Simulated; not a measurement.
**The first electron to leave Ds³⁹⁺**

Aim: remove one electron from each of the outer sub-shells of Ds³⁹⁺ ([Xe] 4f14 5d(3/2: 3, 5/2: 0)) in turn, let the ion relax, and find the cheapest removal. The parent's configuration is the lowest that an earlier search found at this level.

Method: Dirac Kohn-Sham, BLYP, spin-unpolarised, spherical densities, finite nucleus. Code: a radial shooting solver on a logarithmic mesh, Libxc functionals.

6 further runs of the same task are left out: 6 set aside as unsound or not needed.

**1. Starting point**

| Property | Result |
| --- | --- |
| element | darmstadtium (Z = 110) |
| charge | +39 |
| electrons | 71 |
| configuration | [Xe] 4f14 5d(3/2: 3, 5/2: 0) |
| nuclear rms radius | 6.0522 fm |

In the logs a row gives level, spin channel, occupation and eigenvalue; Etot, Ekin, Encl (electron-nucleus), Eh (Hartree) and Exc are energies, all in hartree; err is the last residual, it the number of iterations.

A shell typed twice in an input gives the lower j, then the higher j.

**2. The parent, Ds³⁹⁺**

From an earlier run at this level the parent has E = -44320.799796 hartree and these outer levels (eV):

| level | occupation | energy (eV) |
| --- | --- | --- |
| 4d5/2 | 6 | -2652.0 |
| 4f5/2 | 6 | -2188.8 |
| 4f7/2 | 8 | -2154.9 |
| 5s1/2 | 2 | -1883.1 |
| 5p1/2 | 2 | -1778.5 |
| 5p3/2 | 4 | -1553.2 |
| 5d3/2 | 3 | -1393.5 |
| 5d5/2 | 0 | -1355.8 |

**3. Remove 5d3/2: [Xe] 4f14 5d(3/2: 2, 5/2: 0)**

The run's settings:

```text
Z 110
configuration [Xe] 4f14 5d2 5d0
relativity Dirac
functional b88,lyp
spin unpolarised
j_filling energy
nucleus finite rms 6.0522 fm
c 137.035999084
```

Output:

```text
1s1/2   1   2.0000       -6747.26456774
2s1/2   1   2.0000       -1399.42919951
2p1/2   1   2.0000       -1364.32440021
2p3/2   1   4.0000       -1004.63034639
3s1/2   1   2.0000        -409.64342621
3p1/2   1   2.0000        -392.47991627
3p3/2   1   4.0000        -305.61618662
3d3/2   1   4.0000        -278.62168819
3d5/2   1   6.0000        -263.40219824
4s1/2   1   2.0000        -150.03034801
4p1/2   1   2.0000        -141.67114754
4p3/2   1   4.0000        -116.62448401
4d3/2   1   4.0000        -103.57310067
4d5/2   1   6.0000         -99.38777057
4f5/2   1   6.0000         -82.38539112
4f7/2   1   8.0000         -81.13477449
5s1/2   1   2.0000         -70.91962410
5p1/2   1   2.0000         -67.06976201
5p3/2   1   4.0000         -58.69926418
5d3/2   1   2.0000         -52.81461685
5d5/2   1   0.0000         -51.40598082
Etot -44268.78884690468
Ekin 62232.34454184855
Encl -117956.30314180502
Eh 12075.381943051645
Exc -620.2121899998522
err 1.1127993218060506e-08
it 14
```

E − E(parent) = 1415.3 eV.

**4. Remove 5p3/2: [Kr] 4d10 4f14 5s2 5p(1/2: 2, 3/2: 3) 5d(3/2: 3, 5/2: 0)**

Changes since step 3:

```diff
@@ -1,3 +1,3 @@
 Z 110
-configuration [Xe] 4f14 5d2 5d0
+configuration [Kr] 4d10 4f14 5s2 5p2 5p3 5d3 5d0
 relativity Dirac
```

Output:

```text
1s1/2   1   2.0000       -6747.37199963
2s1/2   1   2.0000       -1399.44412589
2p1/2   1   2.0000       -1364.35839313
2p3/2   1   4.0000       -1004.64145543
3s1/2   1   2.0000        -409.65825915
3p1/2   1   2.0000        -392.49540433
3p3/2   1   4.0000        -305.63297450
3d3/2   1   4.0000        -278.63003919
3d5/2   1   6.0000        -263.41167109
4s1/2   1   2.0000        -150.05416253
4p1/2   1   2.0000        -141.69519530
4p3/2   1   4.0000        -116.64912466
4d3/2   1   4.0000        -103.59597069
4d5/2   1   6.0000         -99.41080821
4f5/2   1   6.0000         -82.40878142
4f7/2   1   8.0000         -81.15836168
5s1/2   1   2.0000         -70.93872454
5p1/2   1   2.0000         -67.08881507
5p3/2   1   3.0000         -58.71517851
5d3/2   1   3.0000         -52.82966085
5d5/2   1   0.0000         -51.42038501
Etot -44262.90376344401
Ekin 62225.6677249834
Encl -117942.32439460812
Eh 12073.85214507882
Exc -620.0992388981136
err 1.1156730036497561e-08
it 14
```

E − E(parent) = 1575.4 eV.

**5. Remove 5p1/2: [Kr] 4d10 4f14 5s2 5p(1/2: 1, 3/2: 4) 5d(3/2: 3, 5/2: 0)**

The run's settings:

```text
Z 110
configuration [Kr] 4d10 4f14 5s2 5p1 5p4 5d3 5d0
relativity Dirac
functional b88,lyp
spin unpolarised
j_filling energy
nucleus finite rms 6.0522 fm
c 137.035999084
```

Output:

```text
1s1/2   1   2.0000       -6747.75794659
2s1/2   1   2.0000       -1399.71416384
2p1/2   1   2.0000       -1364.64060660
2p3/2   1   4.0000       -1004.89972461
3s1/2   1   2.0000        -409.88847952
3p1/2   1   2.0000        -392.72917470
3p3/2   1   4.0000        -305.85675240
3d3/2   1   4.0000        -278.85682251
3d5/2   1   6.0000        -263.63631067
4s1/2   1   2.0000        -150.25181183
4p1/2   1   2.0000        -141.89382876
4p3/2   1   4.0000        -116.83642368
4d3/2   1   4.0000        -103.78426068
4d5/2   1   6.0000         -99.59584337
4f5/2   1   6.0000         -82.59805869
4f7/2   1   8.0000         -81.34627021
5s1/2   1   2.0000         -71.05602063
5p1/2   1   1.0000         -67.20497431
5p3/2   1   4.0000         -58.81068582
5d3/2   1   3.0000         -52.92205254
5d5/2   1   0.0000         -51.50844632
Etot -44254.51979397629
Ekin 62188.831813461584
Encl -117883.33523318279
Eh 12059.65398365297
Exc -619.6703579080461
err 1.139759744207244e-08
it 14
```

E − E(parent) = 1803.6 eV.

**6. Remove 5s1/2: [Kr] 4d10 4f14 5s1 5p6 5d(3/2: 3, 5/2: 0)**

The run's settings:

```text
Z 110
configuration [Kr] 4d10 4f14 5s1 5p6 5d3 5d0
relativity Dirac
functional b88,lyp
spin unpolarised
j_filling energy
nucleus finite rms 6.0522 fm
c 137.035999084
```

Output:

```text
1s1/2   1   2.0000       -6747.68548980
2s1/2   1   2.0000       -1399.68987875
2p1/2   1   2.0000       -1364.60391644
2p3/2   1   4.0000       -1004.87803601
3s1/2   1   2.0000        -409.88885008
3p1/2   1   2.0000        -392.72689488
3p3/2   1   4.0000        -305.85922334
3d3/2   1   4.0000        -278.85857783
3d5/2   1   6.0000        -263.63933378
4s1/2   1   2.0000        -150.26182772
4p1/2   1   2.0000        -141.90333164
4p3/2   1   4.0000        -116.84669837
4d3/2   1   4.0000        -103.79481239
4d5/2   1   6.0000         -99.60654055
4f5/2   1   6.0000         -82.60963889
4f7/2   1   8.0000         -81.35792385
5s1/2   1   1.0000         -71.06318613
5p1/2   1   2.0000         -67.21194658
5p3/2   1   4.0000         -58.81653104
5d3/2   1   3.0000         -52.92785544
5d5/2   1   0.0000         -51.51405187
Etot -44250.66865105056
Ekin 62183.427037203
Encl -117874.01164744524
Eh 12059.564650290455
Exc -619.6486910987774
err 1.1405075517493508e-08
it 14
```

E − E(parent) = 1908.4 eV.

**7. Results**

| case | final configuration | Δ-SCF (eV) | −ε of the level emptied (eV) |
| --- | --- | --- | --- |
| remove 5d3/2 | [Xe] 4f14 5d(3/2: 2, 5/2: 0) | 1415.3 | 1393.5 |
| remove 5p3/2 | [Kr] 4d10 4f14 5s2 5p(1/2: 2, 3/2: 3) 5d(3/2: 3, 5/2: 0) | 1575.4 | 1553.2 |
| remove 5p1/2 | [Kr] 4d10 4f14 5s2 5p(1/2: 1, 3/2: 4) 5d(3/2: 3, 5/2: 0) | 1803.6 | 1778.5 |
| remove 5s1/2 | [Kr] 4d10 4f14 5s1 5p6 5d(3/2: 3, 5/2: 0) | 1908.4 | 1883.1 |

Removal from 5d3/2 costs least (1415.3 eV), ahead of 5p3/2 (1575.4 eV). 5d3/2 is also the highest occupied level of the parent. NIST lists 1412 eV (theoretical), between the same two configurations. Spin polarisation and multiplet splitting are left out, so open shells lie too high by an amount that depends on their filling.

Timing: 5 timed runs behind this took 0.32 to 0.4 s of wall time each (median 0.38 s), on one thread (processor not recorded).
